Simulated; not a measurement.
# LiCuAuO2 (R3m): further runs, part 2 of 2

Earlier steps stand in the parts before.

### Step 5. Relaxation of cell and atoms, PBE+D4

input.yaml reads:

```yaml
crystal:
  lattice:
    - [1.6371994655, 0.9452375521, 6.418816]
    - [-1.6371994655, 0.9452375521, 6.418816]
    - [0.0, -1.8904751042, 6.418816]
  atoms:
    - { symbol: Au, position: [0.991794, 0.991794, 0.991794] }
    - { symbol: Cu, position: [0.515803, 0.515803, 0.515803] }
    - { symbol: O, position: [0.100922, 0.100922, 0.100922] }
    - { symbol: O, position: [0.884222, 0.884222, 0.884222] }
    - { symbol: Li, position: [0.757259, 0.757259, 0.757259] }
hamiltonian:
  xc: pbe
  pseudopotentials: { kind: paw }
  dispersion: d4
kpoints:
  mp_grid: { grid: [9, 9, 9] }
scf:
  occupations: { method: fermi_dirac, width: 0.05 }
output:
  forces: true
  stress: true
  eigenvalues: true
  write_density: true
  write_potential: true
  elf: true
  volumetric_format: npy
relax:
  f_tol: 0.01
  max_steps: 40
  cell: { stress_tol: 0.05 }
```

Potentials or basis: built-in PAW.

Run with:

```
dft run input.yaml --threads 2 --pin off --max-ram 5632MiB --backend cpu --events-out ev --progress --plain --runs-dir out
```

The program printed:

```text
Warning: RAYON_NUM_THREADS=2 ignored (pool sized by the plan → 2); use --threads N
basis.fft_grid_basis auto: the FFT boxes are laid along the combinations [[1, -1, 0], [0, 1, 0], [0, -1, 1]] of the cell's own vectors, 3.274, 6.691 and 3.274 Å long. The dense box has 24×45×24 points. Along the cell's own vectors, as sized, it would have 45×45×45, 3.52 times as many. Of the 6 symmetry operations that the crystal satisfies within crystal.symmetry.tolerance (time reversal apart; of a slab, those that keep its plane) the dense box along the cell's own vectors carries 6, and the one as laid loses 4 of those. basis.fft_grid_basis: typed keeps the cell's own vectors: state it where this run's energies or levels are differenced outside the engine with another run's, or held beside a run that keeps those vectors. Those combinations have planes normal to reciprocal vector 3, as the cell's own vectors have. Each planar average written beside output.write_density, output.write_potential has a row for each plane of the box: 24. The volumetric files lie along those combinations, not along the cell's own vectors: a cube or XSF file states them, and fields.json those of NumPy files.
Engine: dft, x86_64-unknown-linux-gnu
Pseudopotentials: kind: paw
Pseudopotential: Au, paw, valence charge 19, recommended cutoff 420 eV (normal), Au.paw
Pseudopotential: Cu, paw, valence charge 19, recommended cutoff 420 eV (normal), Cu.paw
Pseudopotential: O, paw, valence charge 6, recommended cutoff 420 eV (normal), O.paw
Pseudopotential: Li, paw, valence charge 3, recommended cutoff 420 eV (normal), Li.paw
Functional definition: PBE
  parameter kappa = 0.804
[... 228 lines left out ...]
  k-point 1: bands = ["-101.0619", "-93.9818", "-58.5549", "-58.5545", "-58.2433", "-45.7252", "-45.2630", "-45.2598", "-32.6359", "-8.2875", "-6.3481", "3.6887", "5.3058", "5.5480", "5.7692", "7.4369", "7.5010", "7.6322", "7.6327", "7.7468", "8.8921", "8.8972", "9.3139", "9.5845", "9.8691", "11.1891", "11.3055", "12.2481", "15.9477", "17.1451", "21.2086", "22.6471"]
  k-point 2: bands = ["-101.0618", "-93.9815", "-58.5562", "-58.5548", "-58.2432", "-45.7241", "-45.2742", "-45.2627", "-32.6317", "-8.1591", "-6.3343", "3.9107", "4.9928", "5.6369", "6.2728", "7.0374", "7.4954", "7.5491", "7.7238", "8.0777", "8.5884", "8.7490", "9.2107", "9.6832", "9.9035", "10.7010", "10.9821", "12.8985", "16.5541", "17.3964", "20.7798", "21.5673"]
  k-point 84: bands = ["-101.0619", "-93.9818", "-58.5549", "-58.5545", "-58.2433", "-45.7253", "-45.2630", "-45.2598", "-32.6358", "-8.2298", "-6.4590", "4.7331", "5.2808", "5.6191", "5.7997", "6.0561", "7.2855", "7.4045", "7.5136", "7.7159", "8.9198", "8.9347", "9.4183", "9.8970", "9.9144", "10.9998", "11.1482", "14.0752", "14.3658", "18.4572", "19.8249", "22.7965"]
--- Relaxed structure (10 steps of the walk, 9 accepted, 2 SCFs on fresh bases) ---
  F+E_penalty+E_count = -21113.77708012 eV   max|allowed force component| = 1.135e-3 eV/Å   (the final SCF, on the basis selected at the relaxed cell)
  cell:  # Å, volume = 57.9810 Å³
    - [1.6221457386458111, 0.9365462788719631, 6.360850479805608]
    - [-1.6221457386458111, 0.9365462788719631, 6.360850479805608]
    - [-4.154706412719898e-34, -1.8730925577439261, 6.360850479805608]
  atoms:
    - { symbol: Au, position: [0.9905015405637936, 0.9905015405637936, 0.9905015405637936] }
    - { symbol: Cu, position: [0.5201001997840127, 0.5201001997840127, 0.5201001997840127] }
    - { symbol: O, position: [0.09749978678201422, 0.09749978678201422, 0.09749978678201422] }
    - { symbol: O, position: [0.8824992793879226, 0.8824992793879226, 0.8824992793879226] }
    - { symbol: Li, position: [0.7593991934822567, 0.7593991934822567, 0.7593991934822567] }
```

v_z.tsv:

```text
# z_ang	v_es[eV]	v_tot[eV]
# format = dft-planar-average/11
# xc	pbe
# density_cutoff_ev	1680
# datasets	Au=:simpson_from_first_knot:soft	Cu=:simpson_from_first_knot:soft	O=:simpson_from_first_knot:soft	Li=:simpson_from_first_knot:soft
# lattice	1.622145739	0.936546279	6.360850480
# lattice	-1.622145739	0.936546279	6.360850480
# lattice	-0.000000000	-1.873092558	6.360850480
# sites	5
# site	79	-0.000000000	0.000000000	18.901296599
# site	29	-0.000000000	0.000000000	9.924838816
# site	8	0.000000000	-0.000000000	1.860544697
# site	8	-0.000000000	0.000000000	16.840337894
# site	3	-0.000000000	0.000000000	14.491274173
0.000000	2.361689e0	-1.053704e1
0.276288	2.950101e0	-9.745127e0
0.552575	3.865620e0	-8.483428e0
0.828863	5.062717e0	-6.807248e0
1.105151	6.304542e0	-5.020466e0
1.381438	7.545062e0	-3.233320e0
[... 16 lines left out ...]
6.078329	2.076142e0	-1.080081e1
6.354617	2.043284e0	-1.091836e1
```

It took 2.2 min on 2 threads of AMD EPYC 7R43 (Zen 3), shared host; peak memory 0.55 GiB.

Results:

```yaml
Free_energy: -21113.7771 eV
Relaxed_volume: 11.60 Å³/atom
Relaxed_cell: a = 6.631 Å, b = 6.631 Å, c = 6.631 Å, α = 28.32°, β = 28.32°, γ = 28.32°
Space_group_after_relaxing_to_0.05_Å: R3m (No. 160)
Energy_gained_by_relaxing: 9.2 meV/atom
Ionic_steps: 11
Pressure_after_relaxing: 0.0 GPa
Band_gap_on_the_k_mesh: none (metal or under the smearing width)
```

The path:
| step | energy change (eV) | largest force (eV/Å) | volume (Å³) |
| --- | --- | --- | --- |
| 1 | 0.0000 | 0.3400 | 59.60 |
| 2 | -0.0341 | 0.1892 | 58.25 |
| 3 | -0.0441 | 0.1431 | 57.49 |
| 4 | -0.0490 | 0.0463 | 57.64 |
| 5 | -0.0500 | 0.0304 | 57.86 |
| 6 | -0.0502 | 0.0128 | 58.01 |
| 7 | -0.0501 | 0.0127 | 58.05 |
| 8 | -0.0502 | 0.0008 | 58.05 |
| 9 | -0.0460 | 0.0008 | 58.05 |
| 10 | -0.0462 | 0.0011 | 57.98 |
| 11 | -0.0460 | 0.0011 | 57.98 |

Final structure:
```
Au Cu O Li
1.0
     1.62215    0.93655    6.36085
    -1.62215    0.93655    6.36085
     0.00000   -1.87309    6.36085
Au Cu O Li
1 1 2 1
Direct
  0.99050 0.99050 0.99050
  0.52010 0.52010 0.52010
  0.09750 0.09750 0.09750
  0.88250 0.88250 0.88250
  0.75940 0.75940 0.75940
```

Caveat: the plane-wave basis is chosen anew once the cell has moved, so the energies of steps on either side of that aren't comparable; the pressure holds a Pulay correction of +0.5 GPa for the finite cutoff; an odd number of electrons without spin polarisation forces a metal; a magnetic or distorted state may lie lower; the run has no spin polarisation; semilocal functionals often make such compounds metallic where correlation or magnetic order opens a gap, which also shifts bond lengths; pairwise dispersion overbinds metals, which lowers pressure and volume.

### Step 6. Overview

| level | gap on the mesh (eV) | pressure (GPa) | relaxed volume (Å³/atom) |
| --- | --- | --- | --- |
| PBE | none | 0.0 | 12.52 |
| PBE+D3(BJ) | none | 0.0 | 11.48 |
| PBE+D3(BJ)-ATM | none | 0.0 | 11.60 |
| PBE+D4 | none | 0.0 | 11.60 |

Alike in all rows: task relaxation of cell and atoms; potentials or basis built-in PAW; no spin polarisation; cell relaxed; k mesh 9 × 9 × 9; cutoff (eV) 420; smearing fermi-dirac 0.05 eV.

Caveats: the plane-wave basis is chosen anew once the cell has moved, so the energies of steps on either side of that aren't comparable; an odd number of electrons without spin polarisation forces a metal; a magnetic or distorted state may lie lower; the run has no spin polarisation; semilocal functionals often make such compounds metallic where correlation or magnetic order opens a gap, which also shifts bond lengths; pairwise dispersion overbinds metals, which lowers pressure and volume (some runs).

Absolute energies hang on the potentials; compare differences alone.
